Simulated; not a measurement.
# Ge₂H (quartet): one geometry, many settings at a displaced geometry (v2)

Aim: run Ge₂H (quartet) at one geometry under a spread of methods and options, and see what each costs and gives.

Computed with an electronic-structure code, Gaussian basis. Level: the settings change from run to run.

23 further runs of the same task are left out: 10 that didn't finish, 13 set aside as unsound or not needed.

## 1. What is computed

The geometry is a PBE0/def2-TZVP stationary point (not a proven minimum) with its atoms shifted at random (size 0.100 Å). No spin-orbit coupling is included. The filled d shell of Ge may be among the frozen orbitals whatever the setting's name suggests; the logs give the count.

3 atoms, charge 0, spin multiplicity 4.

Atoms are counted from 1 here; the program's logs count them from 0.

Bond lengths: Ge1–Ge2 2.457 Å, Ge1–H3 1.573 Å. Angles: Ge2–Ge1–H3 106.9°.

## 2. NEVPT2(5,5)/cc-pVDZ

in.yaml reads:

```yaml
crystal:
  periodic: [false, false, false]
  atoms:
    - {symbol: Ge, position_ang: [0.084376, -0.519575, 0.647162]}
    - {symbol: Ge, position_ang: [-0.080498, -0.447034, -1.803518]}
    - {symbol: H, position_ang: [-0.003878, 0.966609, 1.156356]}
basis:
  gaussian: {orbitals: cc-pVDZ}
magnetization: {spin_polarized: false, initial_magnetization: 3}
hamiltonian: {pseudopotentials: {relativity: scalar}}
correlation: {method: sc_nevpt2, electrons: outside_noble_gas, active_space: {window: {electrons: 5, orbitals: 5}, states: [{multiplicity: 4, weights: [0.5, 1, 1, 0.5]}], root: 2}}
scf: {lower_state_search: off}
output: {forces: true}
```

Launch:

```sh
$ dft run in.yaml --threads 1 --pin off --events-out ev --progress --plain --max-ram 2393MiB
```

Output, shortened:

```text
Functional definition: HF
  name "HF"
  cite "Fock, Z. Phys. 61, 126 (1930) doi:10.1007/BF01340294"
  parent pbe
[...]
1165 factors; integrals over basis functions are off by at most 1.4e-7 eV
[...]
mean field -113891.06184931 eV, -4185.4193248278 hartree, gradient 1.9e-6 eV, S^2 3.750000; 0 other end points of the search recorded, 0 dependent functions left out
reference -113891.06184931 eV, -4185.4193248278 hartree; 34, 31 occupied and 25, 28 virtual orbitals, 1165 factors
state -113891.35391317 eV, -4185.4300579766 hartree
state -113890.57095683 eV, -4185.4012848619 hartree
state -113889.62230655 eV, -4185.3664226069 hartree
state -113889.55036110 eV, -4185.3637786605 hartree
state -113891.35391317 eV, -4185.4300579766 hartree; corrected -113894.65504042 eV, -4185.5513721656 hartree
state -113890.57095683 eV, -4185.4012848619 hartree; corrected -113893.74977990 eV, -4185.5181044551 hartree
state -113889.62230655 eV, -4185.3664226069 hartree; corrected -113892.69685144 eV, -4185.4794100477 hartree
state -113889.55036110 eV, -4185.3637786605 hartree; corrected -113892.59562458 eV, -4185.4756900293 hartree
[...]
Total energy: -113892.69685144 eV, -4185.4794100477 hartree
Relativity: scalar
Atom 0 at     0.084376    -0.519575     0.647162 Å, force     0.085517     0.084923     1.425305 eV/Å
Atom 1 at    -0.080498    -0.447034    -1.803518 Å, force    -0.091641     0.065790    -1.330106 eV/Å
Atom 2 at    -0.003878     0.966609     1.156356 Å, force     0.006124    -0.150712    -0.095200 eV/Å
Dipole moment:     0.008991     0.008076     0.148785 e Å
Checks for a lower state left out: stability, starts, cluster_reference, orbital_swaps, neighbouring_geometries, increment
```

It took 7 s on 1 thread of Arm Neoverse V2, shared host.

From the report: 12 determinants; active occupations (of the averaged states) 1.71, 1.07, 0.85, 0.69, 0.68.

## 3. MP2 on UHF/aug-cc-pVDZ

in.yaml reads:

```yaml
crystal:
  periodic: [false, false, false]
  atoms:
    - {symbol: Ge, position_ang: [0.084376, -0.519575, 0.647162]}
    - {symbol: Ge, position_ang: [-0.080498, -0.447034, -1.803518]}
    - {symbol: H, position_ang: [-0.003878, 0.966609, 1.156356]}
basis:
  gaussian: {orbitals: aug-cc-pVDZ}
magnetization: {spin_polarized: true, initial_magnetization: 3}
correlation: {method: mp2, electrons: outside_noble_gas}
```

The command is unchanged.

Output, shortened:

```text
Functional definition: HF
  name "HF"
  cite "Fock, Z. Phys. 61, 126 (1930) doi:10.1007/BF01340294"
  parent pbe
[...]
903 factors; integrals over basis functions are off by at most 7.4e-4 eV
[...]
mean field -112959.73708530 eV, -4151.1937710251 hartree, gradient 1.8e-6 eV, S^2 3.776614; 8 other end points of the search recorded, 0 dependent functions left out
28 core orbitals not correlated: weight in the atoms' cores, before any rotation towards them, 1.000 or more for the frozen orbitals, at most 0.000 for the correlated occupied ones
reference -112959.73708530 eV, -4151.1937710251 hartree; 6, 3 occupied and 47, 50 virtual orbitals, 903 factors
second order -3.48971457 eV of doubles, -0.00000000 eV of singles
Total energy: -112963.22679987 eV, -4151.3220156700 hartree
```

Run time: 8.5 s. Hardware: 1 thread of Arm Neoverse V2, shared host.

From the report: ⟨S²⟩ of the determinant 3.777 (pure quartet: 3.75).

## 4. CCSD(T)/cc-pVDZ

in.yaml reads:

```yaml
crystal:
  periodic: [false, false, false]
  atoms:
    - {symbol: Ge, position_ang: [0.084376, -0.519575, 0.647162]}
    - {symbol: Ge, position_ang: [-0.080498, -0.447034, -1.803518]}
    - {symbol: H, position_ang: [-0.003878, 0.966609, 1.156356]}
basis:
  gaussian: {orbitals: cc-pVDZ}
magnetization: {spin_polarized: false, initial_magnetization: 3}
hamiltonian: {xc: {name: PBE0}}
correlation: {method: ccsd_t, electrons: outside_noble_gas}
```

Launched as before.

Output, shortened:

```text
Functional definition: PBE0
  name "PBE0"
  cite "Adamo & Barone, J. Chem. Phys. 110, 6158 (1999) doi:10.1063/1.478522"
  cite "Perdew, Burke & Ernzerhof, Phys. Rev. Lett. 77, 3865 (1996) doi:10.1103/PhysRevLett.77.3865"
  parent pbe
[...]
700 factors; integrals over basis functions are off by at most 1.2e-3 eV
[...]
mean field -113034.26164146 eV, -4153.9324979492 hartree, gradient 3.1e-6 eV, S^2 3.750000; 2 other end points of the search recorded, 0 dependent functions left out
[...]
28 core orbitals not correlated: weight in the atoms' cores, before any rotation towards them, 0.999 or more for the frozen orbitals, at most 0.000 for the correlated occupied ones
reference -112959.06618616 eV, -4151.1691159362 hartree; 6, 3 occupied and 25, 28 virtual orbitals, 700 factors
second order -3.64255160 eV of doubles, -0.21397596 eV of singles
cycle   1  -4.34715584 eV  change   -4.9e-1 eV  update   6.7e-2
[...]
cycle  12  -4.55709756 eV  change   -8.4e-7 eV  update   5.1e-6
perturbative correction -0.17692655 eV, -0.0065019308 hartree
Total energy: -112963.80021027 eV, -4151.3430881134 hartree
```

Wall time 7 s (1 thread of Arm Neoverse V2, shared host).

From the report: correlation -4.7340 eV; T1 0.020; largest double amplitude 0.10. The orbitals are Kohn-Sham ones, so correlation energy and T1 don't compare with those on Hartree-Fock orbitals.

## 5. CASSCF(13,8)/cc-pVDZ

in.yaml, as its differences from that of step 4:

```diff
@@ -9,3 +9,3 @@
 magnetization: {spin_polarized: false, initial_magnetization: 3}
-hamiltonian: {xc: {name: PBE0}}
-correlation: {method: ccsd_t, electrons: outside_noble_gas}
+correlation: {active_space: {window: {electrons: 13, orbitals: 8}}}
+output: {forces: true}
```

The command is unchanged.

Output, shortened:

```text
Functional definition: HF
  name "HF"
  cite "Fock, Z. Phys. 61, 126 (1930) doi:10.1007/BF01340294"
  parent pbe
[...]
700 factors; integrals over basis functions are off by at most 1.2e-3 eV
[...]
mean field -112959.50933039 eV, -4151.1854011865 hartree, gradient 7.7e-6 eV, S^2 3.750000; 8 other end points of the search recorded, 0 dependent functions left out
reference -112959.50933039 eV, -4151.1854011865 hartree; 34, 31 occupied and 25, 28 virtual orbitals, 700 factors
state -112959.51273783 eV, -4151.1855264075 hartree
[...]
Total energy: -112959.51273783 eV, -4151.1855264075 hartree
Atom 0 at     0.084376    -0.519575     0.647162 Å, force    -0.001262     0.071652     0.070695 eV/Å
Atom 1 at    -0.080498    -0.447034    -1.803518 Å, force    -0.007239    -0.075503    -0.206601 eV/Å
Atom 2 at    -0.003878     0.966609     1.156356 Å, force     0.008501     0.003851     0.135906 eV/Å
Dipole moment:     0.008414    -0.055842     0.059471 e Å
```

Run time: 20 s. Hardware: 1 thread of Arm Neoverse V2, shared host.

From the report: 56 determinants; active occupations 2.00, 2.00, 2.00, 2.00, 2.00, 1.00, 1.00, 1.00.

## 6. CCSD(T) on UHF/def2-SVP

in.yaml reads:

```yaml
crystal:
  periodic: [false, false, false]
  atoms:
    - {symbol: Ge, position_ang: [0.084376, -0.519575, 0.647162]}
    - {symbol: Ge, position_ang: [-0.080498, -0.447034, -1.803518]}
    - {symbol: H, position_ang: [-0.003878, 0.966609, 1.156356]}
basis:
  gaussian: {orbitals: def2-SVP}
magnetization: {spin_polarized: true, initial_magnetization: 3}
correlation: {method: ccsd_t, electrons: outside_noble_gas, diis_vectors: 2}
accuracy: high
```

Launched as before.

Output, shortened:

```text
Functional definition: HF
  name "HF"
  cite "Fock, Z. Phys. 61, 126 (1930) doi:10.1007/BF01340294"
  parent pbe
[...]
1221 factors; integrals over basis functions are off by at most 4.4e-9 eV
[...]
mean field -112946.99098071 eV, -4150.7253603209 hartree, gradient 2.4e-8 eV, S^2 3.774482; 13 other end points of the search recorded, 0 dependent functions left out
determinant -112946.99098071 eV, -4150.7253603209 hartree, with singles and doubles -112951.29047666 eV, -4150.8833638829 hartree
determinant -112946.40576631 eV, -4150.7038540882 hartree, with singles and doubles -112950.41430949 eV, -4150.8511653333 hartree
determinant -112944.85625632 eV, -4150.6469106467 hartree, with singles and doubles -112948.85756711 eV, -4150.7939561059 hartree
determinant -112944.55797660 eV, -4150.6359490690 hartree, with singles and doubles -112949.08518303 eV, -4150.8023208367 hartree
determinant -112944.51679623 eV, -4150.6344357185 hartree, with singles and doubles -112949.01779510 eV, -4150.7998443760 hartree
determinant -112944.20329740 eV, -4150.6229148488 hartree, with singles and doubles -112948.85098842 eV, -4150.7937143436 hartree
28 core orbitals not correlated: weight in the atoms' cores, before any rotation towards them, 1.000 or more for the frozen orbitals, at most 0.000 for the correlated occupied ones
reference -112946.99098071 eV, -4150.7253603209 hartree; 6, 3 occupied and 35, 38 virtual orbitals, 1221 factors
second order -3.40106767 eV of doubles, -0.00000000 eV of singles
cycle   1  -4.28366912 eV  change   -6.2e-2 eV  update   1.0e-2
[...]
cycle  33  -4.28684180 eV  change   1.3e-10 eV  update  9.2e-10
perturbative correction -0.17297247 eV, -0.0063566210 hartree
Total energy: -112951.45079497 eV, -4150.8892554722 hartree
```

Wall time 29 s (1 thread of Arm Neoverse V2, shared host).

From the report: ⟨S²⟩ of the determinant 3.774 (pure quartet: 3.75); correlation -4.4598 eV; T1 0.029; largest double amplitude 0.10.

## 7. BCCD(T)/cc-pVDZ

in.yaml reads:

```yaml
crystal:
  periodic: [false, false, false]
  atoms:
    - {symbol: Ge, position_ang: [0.084376, -0.519575, 0.647162]}
    - {symbol: Ge, position_ang: [-0.080498, -0.447034, -1.803518]}
    - {symbol: H, position_ang: [-0.003878, 0.966609, 1.156356]}
basis:
  gaussian: {orbitals: cc-pVDZ}
magnetization: {spin_polarized: false, initial_magnetization: 3}
hamiltonian: {xc: {name: PBE}}
correlation: {method: bccd_t, electrons: outside_noble_gas, diis_vectors: 4}
```

Launched as before.

Output, shortened:

```text
Functional definition: PBE
  name "PBE"
  cite "Perdew, Burke & Ernzerhof, Phys. Rev. Lett. 77, 3865 (1996) doi:10.1103/PhysRevLett.77.3865"
  parent pbe
[...]
700 factors; integrals over basis functions are off by at most 1.2e-3 eV
[...]
mean field -113031.46465605 eV, -4153.8297106312 hartree, gradient 5.3e-6 eV, S^2 3.750000; 6 other end points of the search recorded, 0 dependent functions left out
[...]
28 core orbitals not correlated: weight in the atoms' cores, before any rotation towards them, 0.999 or more for the frozen orbitals, at most 0.000 for the correlated occupied ones
reference -112958.68222192 eV, -4151.1550055107 hartree; 6, 3 occupied and 25, 28 virtual orbitals, 700 factors
second order -3.69612307 eV of doubles, -0.29927293 eV of singles
cycle   1  -4.47800040 eV  change   -4.9e-1 eV  update   6.7e-2
[...]
cycle  14  -4.68202953 eV  change   -2.7e-6 eV  update   7.9e-6
perturbative correction -0.17025895 eV, -0.0062569011 hartree
Total energy: -112963.53451040 eV, -4151.3333238235 hartree
```

It took 9 s on 1 thread of Arm Neoverse V2, shared host.

From the report: correlation -4.8523 eV; largest double amplitude 0.10.

## 8. CASSCF(7,7)/STO-3G

in.yaml, as its differences from that of step 7:

```diff
@@ -7,5 +7,4 @@
 basis:
-  gaussian: {orbitals: cc-pVDZ}
+  gaussian: {orbitals: STO-3G}
 magnetization: {spin_polarized: false, initial_magnetization: 3}
-hamiltonian: {xc: {name: PBE}}
-correlation: {method: bccd_t, electrons: outside_noble_gas, diis_vectors: 4}
+correlation: {active_space: {window: {electrons: 7, orbitals: 7}}}
```

Launched as before.

Output:

```text
Functional definition: HF
  name "HF"
  cite "Fock, Z. Phys. 61, 126 (1930) doi:10.1007/BF01340294"
  parent pbe
  exchange = exact_x
  correlation = 0
360 factors; integrals over basis functions are off by at most 2.2e-5 eV
mean field evaluation 1: about -111673.5850 eV, gradient 4.6e0 eV
mean field evaluation 2: about -111673.5917 eV, gradient 4.6e0 eV
mean field evaluation 4: about -111673.8441 eV, gradient 1.1e0 eV
mean field evaluation 8: about -111674.0380 eV, gradient 4.7e-1 eV
mean field evaluation 16: about -111673.4842 eV, gradient 1.0e0 eV
mean field evaluation 32: about -111674.0407 eV, gradient 1.8e-1 eV
mean field -111674.04124981 eV, -4103.9453205467 hartree, gradient 4.4e-6 eV, S^2 3.750000; 6 other end points of the search recorded, 0 dependent functions left out
reference -111674.04124981 eV, -4103.9453205467 hartree; 34, 31 occupied and 3, 6 virtual orbitals, 360 factors
state -111675.20515992 eV, -4103.9880934544 hartree
Total energy: -111675.20515992 eV, -4103.9880934544 hartree
```

Run time: 1.5 s. Hardware: 1 thread of Arm Neoverse V2, shared host.

From the report: 441 determinants; active occupations 1.98, 1.91, 1.04, 1.00, 0.95, 0.09, 0.03.

## 9. CCSDT(Q)/B on UHF/cc-pVDZ

in.yaml reads:

```yaml
crystal:
  periodic: [false, false, false]
  atoms:
    - {symbol: Ge, position_ang: [0.084376, -0.519575, 0.647162]}
    - {symbol: Ge, position_ang: [-0.080498, -0.447034, -1.803518]}
    - {symbol: H, position_ang: [-0.003878, 0.966609, 1.156356]}
basis:
  gaussian: {orbitals: cc-pVDZ}
magnetization: {spin_polarized: true, initial_magnetization: 3}
correlation: {method: ccsdt_q_b, electrons: outside_noble_gas}
scf: {lower_state_search: off}
output: {forces: true}
```

The command is unchanged.

Output, shortened:

```text
Functional definition: HF
  name "HF"
  cite "Fock, Z. Phys. 61, 126 (1930) doi:10.1007/BF01340294"
  parent pbe
[...]
1167 factors; integrals over basis functions are off by at most 1.4e-7 eV
[...]
mean field -112959.66453624 eV, -4151.1911048963 hartree, gradient 2.0e-6 eV, S^2 3.775075; 0 other end points of the search recorded, 0 dependent functions left out
28 core orbitals not correlated: weight in the atoms' cores, before any rotation towards them, 1.000 or more for the frozen orbitals, at most 0.000 for the correlated occupied ones
reference -112959.66453624 eV, -4151.1911048963 hartree; 6, 3 occupied and 25, 28 virtual orbitals, 1167 factors
second order -3.35844070 eV of doubles, -0.00000000 eV of singles
cycle   1  -3.96938496 eV  change   -6.1e-1 eV  update   8.7e-2
[...]
cycle  20  -4.45621249 eV  change    3.4e-7 eV  update   1.8e-7
perturbative correction -0.01048264 eV, -0.0003852298 hartree
[...]
Total energy: -112964.13123137 eV, -4151.3552529147 hartree
Atom 0 at     0.084376    -0.519575     0.647162 Å, force     0.052952    -0.382052     0.335707 eV/Å
Atom 1 at    -0.080498    -0.447034    -1.803518 Å, force    -0.030253     0.028876    -0.430088 eV/Å
Atom 2 at    -0.003878     0.966609     1.156356 Å, force    -0.022699     0.353175     0.094381 eV/Å
Dipole moment:     0.007124    -0.039253     0.060450 e Å
Checks for a lower state left out: starts, cluster_reference, orbital_swaps, neighbouring_geometries, increment
```

It took 59 s on 1 thread of Arm Neoverse V2, shared host; peak memory 0.8 GiB.

From the report: ⟨S²⟩ of the determinant 3.775 (pure quartet: 3.75); correlation -4.4667 eV; T1 0.030; largest double amplitude 0.13.

## 10. BCCD(T) on ROHF/def2-SVP

in.yaml reads:

```yaml
crystal:
  periodic: [false, false, false]
  atoms:
    - {symbol: Ge, position_ang: [0.084376, -0.519575, 0.647162]}
    - {symbol: Ge, position_ang: [-0.080498, -0.447034, -1.803518]}
    - {symbol: H, position_ang: [-0.003878, 0.966609, 1.156356]}
basis:
  gaussian: {orbitals: def2-SVP}
magnetization: {spin_polarized: false, initial_magnetization: 3}
correlation: {method: bccd_t, electrons: outside_noble_gas}
```

Launched as before.

Output, shortened:

```text
Functional definition: HF
  name "HF"
  cite "Fock, Z. Phys. 61, 126 (1930) doi:10.1007/BF01340294"
  parent pbe
[...]
683 factors; integrals over basis functions are off by at most 1.4e-3 eV
[...]
mean field -112946.83628044 eV, -4150.7196751909 hartree, gradient 2.7e-6 eV, S^2 3.750000; 13 other end points of the search recorded, 0 dependent functions left out
[...]
determinant -112946.83628044 eV, -4150.7196751909 hartree, with singles and doubles -112951.27186650 eV, -4150.8826799720 hartree
determinant -112946.09276182 eV, -4150.6923513854 hartree, with singles and doubles -112950.39496162 eV, -4150.8504543120 hartree
determinant -112944.28877350 eV, -4150.6260560377 hartree, with singles and doubles -112949.06615777 eV, -4150.8016216711 hartree
determinant -112944.24574052 eV, -4150.6244746046 hartree, with singles and doubles -112949.00828368 eV, -4150.7994948378 hartree
determinant -112944.04330246 eV, -4150.6170351434 hartree, with singles and doubles -112948.82914809 eV, -4150.7929117261 hartree
determinant -112943.44236945 eV, -4150.5949512625 hartree, with singles and doubles -112948.15123779 eV, -4150.7679989821 hartree
28 core orbitals not correlated: weight in the atoms' cores, before any rotation towards them, 1.000 or more for the frozen orbitals, at most 0.000 for the correlated occupied ones
reference -112946.83628044 eV, -4150.7196751909 hartree; 6, 3 occupied and 35, 38 virtual orbitals, 683 factors
second order -3.50965893 eV of doubles, -0.07732889 eV of singles
cycle   1  -4.42267128 eV  change   -6.6e-2 eV  update   1.4e-2
[...]
cycle  10  -4.42089399 eV  change   -1.2e-6 eV  update   1.0e-5
perturbative correction -0.18177127 eV, -0.0066799711 hartree
Total energy: -112951.43894570 eV, -4150.8888200195 hartree
```

Wall time 15 s (1 thread of Arm Neoverse V2, shared host).

From the report: correlation -4.6027 eV; largest double amplitude 0.10.

## 11. The runs in one table

Where basis and cores are those of an earlier UCCSDT(Q)/cc-pVDZ run (-112964.1316 eV), and the state is the same kind, the miss against it is given.

| level | correlated | functions | energy (eV) | from UCCSDT(Q) (meV) | time |
| --- | --- | --- | --- | --- | --- |
| NEVPT2(5,5)/cc-pVDZ (excited root 2 of an average, relativity set) | outside noble gas | 59 | -113892.6969 |  | 7 s |
| MP2 on UHF/aug-cc-pVDZ | outside noble gas | 81 | -112963.2268 |  | 8.5 s |
| CCSD(T)/cc-pVDZ (on PBE0 orbitals) | outside noble gas | 59 | -112963.8002 | 331.4 | 7 s |
| CASSCF(13,8)/cc-pVDZ |  | 59 | -112959.5127 | 4618.9 | 20 s |
| CCSD(T) on UHF/def2-SVP | outside noble gas | 69 | -112951.4508 |  | 29 s |
| BCCD(T)/cc-pVDZ (on PBE orbitals) | outside noble gas | 59 | -112963.5345 | 597.1 | 9 s |
| CASSCF(7,7)/STO-3G |  | 37 | -111675.2052 |  | 1.5 s |
| CCSDT(Q)/B on UHF/cc-pVDZ | outside noble gas | 59 | -112964.1312 | 0.4 | 59 s |
| BCCD(T) on ROHF/def2-SVP | outside noble gas | 69 | -112951.4389 |  | 15 s |

## 12. What came out

```
quantity                            value
    runs                                9
quickest        CASSCF(7,7)/STO-3G, 1.5 s
 slowest  CCSDT(Q)/B on UHF/cc-pVDZ, 59 s
```

In words: Total energies in different bases, with other cores or another treatment of relativity can't be set against each other. CCSDT(Q)/B on UHF/cc-pVDZ took 39 times as long as CASSCF(7,7)/STO-3G; the jobs differ in more than the method. Among the correlated runs with a miss given, it spans +0 to +597 meV. Hartree-Fock, CASSCF and CASCI lack dynamic correlation by design. Cores frozen from Kohn-Sham orbitals shift the total energy.
